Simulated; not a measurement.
# CrSi8Mo3: further runs on a relaxed guess, part 3 of 4

This session takes a relaxed cell of CrSi8Mo3 and sets out to compute bands, density of states and charges, tighten the relaxation, test it by its phonons and see how the gap depends on the functional.

DFT PBE, scalar-relativistic, plane waves, PAW.

**4. A run with other settings**

Input file input.yaml:

```yaml
crystal:
  lattice:
    - [4.5095130943, 0.0, 0.0]
    - [0.0, 4.5095130943, 0.0]
    - [0.0, 0.0, 7.8023693896]
  ATOMS:
    - { symbol: Cr, position: [0.0, 0.0, 0.0] }
    - { symbol: Si, position: [0.0, 0.0, 0.6704630409] }
    - { symbol: Si, position: [0.0, 0.5, 0.1616975553] }
    - { symbol: Si, position: [0.5, 0.0, 0.1616975553] }
    - { symbol: Si, position: [0.5, 0.5, 0.6660588133] }
    - { symbol: Si, position: [0.0, 0.0, 0.3295369591] }
    - { symbol: Si, position: [0.0, 0.5, 0.8383024447] }
    - { symbol: Si, position: [0.5, 0.0, 0.8383024447] }
    - { symbol: Si, position: [0.5, 0.5, 0.3339411867] }
    - { symbol: Mo, position: [0.0, 0.5, 0.5] }
    - { symbol: Mo, position: [0.5, 0.0, 0.5] }
    - { symbol: Mo, position: [0.5, 0.5, 0.0] }
basis:
  ecutwfc: 420
kpoints:
  mp_grid: { grid: [8, 8, 6] }
hamiltonian:
  xc: pbe
scf:
  occupations: { method: fermi_dirac, width: 0.15 }
  max_iter: 50
output:
  forces: true
  eigenvalues: true
  stress: true
```

On the command line:

```console
$ dft run input.yaml --threads 1 --pin off --max-ram 2560MiB --backend cpu --events-out ev --progress --plain --runs-dir out
```

Log:

```text
Error: YAML parse error: error: line 6 column 3: unknown field `ATOMS`, expected one of checkpoint, saddle_side, structure_sha256, lattice, periodic, space_group, setting, atoms, reduce_to_primitive, conventional_axes, supercell, defects, symmetry, host
 --> <input>:6:3
  |
4 |     - [0.0, 4.5095130943, 0.0]
5 |     - [0.0, 0.0, 7.8023693896]
6 |   ATOMS:
  |   ^ unknown field `ATOMS`, expected one of checkpoint, saddle_side, structure_sha256, lattice, periodic, space_group, setting, atoms, reduce_to_primitive, conventional_axes, supercell, defects, symmetry, host
7 |     - { symbol: Cr, position: [0.0, 0.0, 0.0] }
8 |     - { symbol: Si, position: [0.0, 0.0, 0.6704630409] }
  |
```

Run time: 0.02 s. Hardware: 1 thread of Intel Xeon Platinum 8488C (Sapphire Rapids), shared host; peak memory 0.027 GiB.

**5. Diagnosis**

Nothing was computed: the input was turned down at the start. It says: «line 6 column 3: unknown field `ATOMS`, expected one of checkpoint, saddle_side, structure_sha256, lattice, periodic, ...»

The parser met a name that isn't among its keywords: a slip in spelling.

Remedy: write the keyword in its listed form.

**6. Phonon dispersion**

Input file input.yaml:

```yaml
crystal:
  lattice:
    - [4.5095130943, 0.0, 0.0]
    - [0.0, 4.5095130943, 0.0]
    - [0.0, 0.0, 7.8023693896]
  atoms:
    - { symbol: Cr, position: [0.0, 0.0, 0.0] }
    - { symbol: Si, position: [0.0, 0.0, 0.6704630409] }
    - { symbol: Si, position: [0.0, 0.5, 0.1616975553] }
    - { symbol: Si, position: [0.5, 0.0, 0.1616975553] }
    - { symbol: Si, position: [0.5, 0.5, 0.6660588133] }
    - { symbol: Si, position: [0.0, 0.0, 0.3295369591] }
    - { symbol: Si, position: [0.0, 0.5, 0.8383024447] }
    - { symbol: Si, position: [0.5, 0.0, 0.8383024447] }
    - { symbol: Si, position: [0.5, 0.5, 0.3339411867] }
    - { symbol: Mo, position: [0.0, 0.5, 0.5] }
    - { symbol: Mo, position: [0.5, 0.0, 0.5] }
    - { symbol: Mo, position: [0.5, 0.5, 0.0] }
basis:
  ecutwfc: 420
kpoints:
  mp_grid: { grid: [8, 8, 6] }
hamiltonian:
  xc: pbe
scf:
  occupations: { method: fermi_dirac, width: 0.15 }
output:
  eigenvalues: true
phonons:
  method: dfpt
  qmesh: [2, 2, 1]
  temperatures: { t_max: 1000, t_step: 100 }
  qpath:
    path:
      - [[0.0, 0.0, 0.0], [0.0, 0.5, 0.0], [0.5, 0.5, 0.0], [0.0, 0.0, 0.0], [0.0, 0.0, 0.5], [0.0, 0.5, 0.5], [0.5, 0.5, 0.5], [0.0, 0.0, 0.5]]
      - [[0.0, 0.5, 0.0], [0.0, 0.5, 0.5]]
      - [[0.5, 0.5, 0.0], [0.5, 0.5, 0.5]]
    npoints: 8
```

On the command line:

```console
$ dft run input.yaml --threads 1 --pin off --max-ram 2560MiB --backend cpu --events-out ev --progress --plain --runs-dir out
```

Log:

```text
Warning: RAYON_NUM_THREADS=1 ignored (pool sized by the plan → 1); use --threads N
band count auto-derived: 57 (N_el = 88.0; filled up to band 44; 56 by the electrons, moments and atoms)
Engine: dft, x86_64-unknown-linux-gnu
Pseudopotentials: kind: paw
Pseudopotential: Cr, paw, valence charge 14, recommended cutoff 420 eV (normal), Cr.paw
Pseudopotential: Si, paw, valence charge 4, recommended cutoff 420 eV (normal), Si.paw
Pseudopotential: Mo, paw, valence charge 14, recommended cutoff 420 eV (normal), Mo.paw
Functional definition: PBE
  parameter kappa = 0.804
  parameter beta = 0.06672455060314922
  exchange = pbe_x(kappa = kappa, mu = beta*pi^2/3)
  correlation = pbe_c(beta = beta)
Crystal: 12 atoms, lattice volume = 158.667 Å³
Basis set: ecut = 420 eV, 3083 PW (Γ), exchange–correlation on 64×64×108 points (8 copies of the dense FFT grid, shifted against one another)
Bands: 57, of which v1, the nominal top of the filled ones, is band 44 counted from 1 (43 counted from 0)
Symmetry: 16 space group operations
k-points: 60 of 384
Non-local potential: Cr, projectors of the file, l = 0: 3, l = 1: 2, l = 2: 3, l = 3: 1
Non-local potential: Si, projectors of the file, l = 0: 2, l = 1: 2, l = 2: 2
Non-local potential: Mo, projectors of the file, l = 0: 3, l = 1: 2, l = 2: 2, l = 3: 1
PAW form: soft (Blöchl's): semilocal exchange-correlation on the pseudo side does not see the compensation charge
PAW one-centre angular grid: Cr, 590 points (default); XC on 64 Gauss nodes
PAW one-centre angular grid: Si, 110 points (default); XC on 64 Gauss nodes
PAW one-centre angular grid: Mo, 590 points (default); XC on 64 Gauss nodes
Initial density: superposition of atomic densities (neutral atoms: chi_scale 0, normalization atom), corrected by the library's trained network
Initial wavefunctions: pseudopotential atomic-orbital guess
Functional: x = pbe(κ = 0.804, μ = 0.2195149727645171), c = pbe(β = 0.06672455060314922)
SCF iter   1: F=—  HF=-23337.696201 eV  |F-HF|=—  |Δ(HF+E_count)|=         —  Δρ=6.95e-3  dr2=1.20e-1  ethr=1.77e-3  ⟨swp⟩=7.3  Hψ=14277  notcnv=0
preconditioner: auto → Kerker (q_TF=auto, 2.473 Å⁻¹)  [metal: Δε(μ)=0.052 eV  Ē_g=7.032 eV  σ=0.150 eV  W_gap=0.09  n_scr=38 (ndim 8)  ℏωp=22.1 eV  f_vac=0.000  D(μ)=1.72/eV (n_scr^D=6)]
SCF iter   2: F=—  HF=-23337.689222 eV  |F-HF|=—  |Δ(HF+E_count)|=   6.98e-3  Δρ=2.95e-3  dr2=2.44e-2  ethr=1.36e-4  ⟨swp⟩=1.0  Hψ=3960  notcnv=0
SCF iter   3: F=—  HF=-23337.686323 eV  |F-HF|=—  |Δ(HF+E_count)|=   2.90e-3  Δρ=8.98e-4  dr2=2.05e-3  ethr=2.78e-5  ⟨swp⟩=2.2  Hψ=4345  notcnv=0
SCF iter   4: F=—  HF=-23337.686080 eV  |F-HF|=—  |Δ(HF+E_count)|=   2.43e-4  Δρ=1.72e-4  dr2=7.95e-5  ethr=2.33e-6  ⟨swp⟩=1.6  Hψ=3863  notcnv=0
SCF iter   5: F=—  HF=-23337.686066 eV  |F-HF|=—  |Δ(HF+E_count)|=   1.41e-5  Δρ=3.99e-5  dr2=2.34e-6  ethr=9.03e-8  ⟨swp⟩=2.2  Hψ=4935  notcnv=0
SCF iter   6: F=—  HF=-23337.686064 eV  |F-HF|=—  |Δ(HF+E_count)|=   1.59e-6  Δρ=9.19e-6  dr2=1.00e-7  ethr=2.66e-9  ⟨swp⟩=2.3  Hψ=5727  notcnv=0
SCF iter   7: F=—  HF=-23337.686064 eV  |F-HF|=—  |Δ(HF+E_count)|=   1.61e-8  Δρ=2.02e-6  dr2=7.38e-9  ethr=1.14e-10  ⟨swp⟩=2.0  Hψ=6032  notcnv=0
SCF iter   8: F=—  HF=-23337.686064 eV  |F-HF|=—  |Δ(HF+E_count)|=  8.33e-10  Δρ=5.28e-7  dr2=1.05e-9  ethr=8.38e-12  ⟨swp⟩=2.4  Hψ=5864  notcnv=0
SCF iter   9: F=—  HF=-23337.686064 eV  |F-HF|=—  |Δ(HF+E_count)|=  7.64e-11  Δρ=1.24e-7  dr2=6.00e-11  ethr=1.20e-12  ⟨swp⟩=1.0  Hψ=3422  notcnv=0
SCF iter  10: F=-23337.686064 eV  HF=-23337.686064 eV  |F-HF|=0.00e0  |Δ(HF+E_count)|=  7.28e-12  Δρ=2.05e-8  dr2=2.91e-12  ethr=1.00e-12  ⟨swp⟩=6.6  Hψ=13753  notcnv=0
SCF 1 converged in 10 iterations: F = -23337.686064 eV  dr2 = 2.91e-12
phonons: the bands overlap, so this run is a metal and interpolates without the dipole-dipole term. If the crystal is really an insulator or semiconductor, its LO-TO splitting is missing
NSCF: frozen V_eff on 60 k-points
NSCF: frozen V_eff on 100 k-points
DFPT response loops at q = (0, 0, 0) (fractional): preconditioner auto → Kerker (q_TF=auto, 2.473 Å⁻¹) (partly filled bands, converged f_vac=0.000); β = 1.00, the filter's whole step (`scf.mixing.beta` (0.50) is not read by the response loops under this deck's `scf.mixing.preconditioner`; to damp them name `kerker` or `kerker_dos`, under which they read `scf.mixing.beta`, and type it under 1.00, their step now; both keys bind the ground state too); Broyden in place of MSR1
the response loops of the zone centre start from zero, take more passes and end by a threshold: the memory limit or budget leaves too little room for the subspace of the ground state's own states beside the solves, or none could be made (phonons.method)
NSCF: frozen V_eff on 200 k-points
DFPT response loops at q = (0, -0.5, 0) (fractional): mixed as the last ones told, above
phonons.qmesh, q = [0.0000, -0.5000, 0.0000]: its response loops start from zero, take more passes and end by a threshold: the memory limit or budget leaves too little room for the subspace of the ground state's own states beside the solves, or none could be made (phonons.method)
```

Run time: 42 min. Hardware: 1 thread of Intel Xeon Platinum 8488C (Sapphire Rapids), shared host.

Time ran out before the run ended; nothing from it is used below.

**7. Linear response at Γ**

Changes to input.yaml since step 6:

```diff
@@ -30,9 +30 @@
   method: dfpt
-  qmesh: [2, 2, 1]
-  temperatures: { t_max: 1000, t_step: 100 }
-  qpath:
-    path:
-      - [[0.0, 0.0, 0.0], [0.0, 0.5, 0.0], [0.5, 0.5, 0.0], [0.0, 0.0, 0.0], [0.0, 0.0, 0.5], [0.0, 0.5, 0.5], [0.5, 0.5, 0.5], [0.0, 0.0, 0.5]]
-      - [[0.0, 0.5, 0.0], [0.0, 0.5, 0.5]]
-      - [[0.5, 0.5, 0.0], [0.5, 0.5, 0.5]]
-    npoints: 8
```

On the command line:

```console
$ dft run input.yaml --threads 1 --pin off --max-ram 2560MiB --backend cpu --events-out ev --progress --plain --runs-dir out
```

Log:

```text
Warning: RAYON_NUM_THREADS=1 ignored (pool sized by the plan → 1); use --threads N
band count auto-derived: 57 (N_el = 88.0; filled up to band 44; 56 by the electrons, moments and atoms)
zone centre: on kpoints.mp_grid the ground state, and the responses unless they are solved on pairs of k-points, stand on 100 of the mesh's 384 k-points, reduced under 4 symmetry operations, with k and −k counted as one. Each operation leaves every solved displacement unchanged or reverses it
Engine: dft, x86_64-unknown-linux-gnu
Pseudopotentials: kind: paw
Pseudopotential: Cr, paw, valence charge 14, recommended cutoff 420 eV (normal), Cr.paw
Pseudopotential: Si, paw, valence charge 4, recommended cutoff 420 eV (normal), Si.paw
Pseudopotential: Mo, paw, valence charge 14, recommended cutoff 420 eV (normal), Mo.paw
Functional definition: PBE
  parameter kappa = 0.804
  parameter beta = 0.06672455060314922
  exchange = pbe_x(kappa = kappa, mu = beta*pi^2/3)
  correlation = pbe_c(beta = beta)
Crystal: 12 atoms, lattice volume = 158.667 Å³
Basis set: ecut = 420 eV, 3083 PW (Γ), exchange–correlation on 64×64×108 points (8 copies of the dense FFT grid, shifted against one another)
Bands: 57, of which v1, the nominal top of the filled ones, is band 44 counted from 1 (43 counted from 0)
Symmetry: 16 space group operations
k-points: 100 of 384 (irreducible under 4 space group operations, time reversal used)
Non-local potential: Cr, projectors of the file, l = 0: 3, l = 1: 2, l = 2: 3, l = 3: 1
Non-local potential: Si, projectors of the file, l = 0: 2, l = 1: 2, l = 2: 2
Non-local potential: Mo, projectors of the file, l = 0: 3, l = 1: 2, l = 2: 2, l = 3: 1
PAW form: soft (Blöchl's): semilocal exchange-correlation on the pseudo side does not see the compensation charge
PAW one-centre angular grid: Cr, 590 points (default); XC on 64 Gauss nodes
PAW one-centre angular grid: Si, 110 points (default); XC on 64 Gauss nodes
PAW one-centre angular grid: Mo, 590 points (default); XC on 64 Gauss nodes
Initial density: superposition of atomic densities (neutral atoms: chi_scale 0, normalization atom), corrected by the library's trained network
Initial wavefunctions: pseudopotential atomic-orbital guess
Functional: x = pbe(κ = 0.804, μ = 0.2195149727645171), c = pbe(β = 0.06672455060314922)
SCF iter   1: F=—  HF=-23337.696179 eV  |F-HF|=—  |Δ(HF+E_count)|=         —  Δρ=6.95e-3  dr2=1.20e-1  ethr=1.77e-3  ⟨swp⟩=7.3  Hψ=23682  notcnv=0
preconditioner: auto → Kerker (q_TF=auto, 2.473 Å⁻¹)  [metal: Δε(μ)=0.052 eV  Ē_g=7.032 eV  σ=0.150 eV  W_gap=0.09  n_scr=38 (ndim 8)  ℏωp=22.1 eV  f_vac=0.000  D(μ)=1.72/eV (n_scr^D=6)]
SCF iter   2: F=—  HF=-23337.689220 eV  |F-HF|=—  |Δ(HF+E_count)|=   6.96e-3  Δρ=2.95e-3  dr2=2.44e-2  ethr=1.36e-4  ⟨swp⟩=1.0  Hψ=6600  notcnv=0
SCF iter   3: F=—  HF=-23337.686320 eV  |F-HF|=—  |Δ(HF+E_count)|=   2.90e-3  Δρ=8.98e-4  dr2=2.06e-3  ethr=2.78e-5  ⟨swp⟩=2.2  Hψ=7356  notcnv=0
SCF iter   4: F=—  HF=-23337.686076 eV  |F-HF|=—  |Δ(HF+E_count)|=   2.44e-4  Δρ=1.73e-4  dr2=8.02e-5  ethr=2.34e-6  ⟨swp⟩=1.6  Hψ=6291  notcnv=0
SCF iter   5: F=—  HF=-23337.686062 eV  |F-HF|=—  |Δ(HF+E_count)|=   1.43e-5  Δρ=3.97e-5  dr2=2.30e-6  ethr=9.11e-8  ⟨swp⟩=2.2  Hψ=8260  notcnv=0
SCF iter   6: F=—  HF=-23337.686064 eV  |F-HF|=—  |Δ(HF+E_count)|=   1.87e-6  Δρ=9.17e-6  dr2=1.00e-7  ethr=2.62e-9  ⟨swp⟩=2.2  Hψ=9454  notcnv=0
SCF iter   7: F=—  HF=-23337.686064 eV  |F-HF|=—  |Δ(HF+E_count)|=   3.79e-8  Δρ=2.03e-6  dr2=7.47e-9  ethr=1.14e-10  ⟨swp⟩=2.0  Hψ=10055  notcnv=0
SCF iter   8: F=—  HF=-23337.686064 eV  |F-HF|=—  |Δ(HF+E_count)|=  8.69e-10  Δρ=5.26e-7  dr2=1.07e-9  ethr=8.49e-12  ⟨swp⟩=2.3  Hψ=9711  notcnv=0
SCF iter   9: F=—  HF=-23337.686064 eV  |F-HF|=—  |Δ(HF+E_count)|=  8.37e-11  Δρ=1.26e-7  dr2=6.16e-11  ethr=1.21e-12  ⟨swp⟩=1.0  Hψ=5703  notcnv=0
SCF iter  10: F=-23337.686064 eV  HF=-23337.686064 eV  |F-HF|=3.64e-12  |Δ(HF+E_count)|=    0.00e0  Δρ=2.10e-8  dr2=3.07e-12  ethr=1.00e-12  ⟨swp⟩=6.4  Hψ=22765  notcnv=0
SCF 1 converged in 10 iterations: F = -23337.686064 eV  dr2 = 3.07e-12
DFPT response loops at Γ: preconditioner auto → Kerker (q_TF=auto, 2.473 Å⁻¹) (partly filled bands, converged f_vac=0.000); β = 1.00, the filter's whole step (`scf.mixing.beta` (0.50) is not read by the response loops under this deck's `scf.mixing.preconditioner`; to damp them name `kerker` or `kerker_dos`, under which they read `scf.mixing.beta`, and type it under 1.00, their step now; both keys bind the ground state too); Broyden in place of MSR1
```

Run time: 14 min. Hardware: 1 thread of Intel Xeon Platinum 8488C (Sapphire Rapids), shared host.

It was stopped at the time limit.

[end of part 3 of 4]
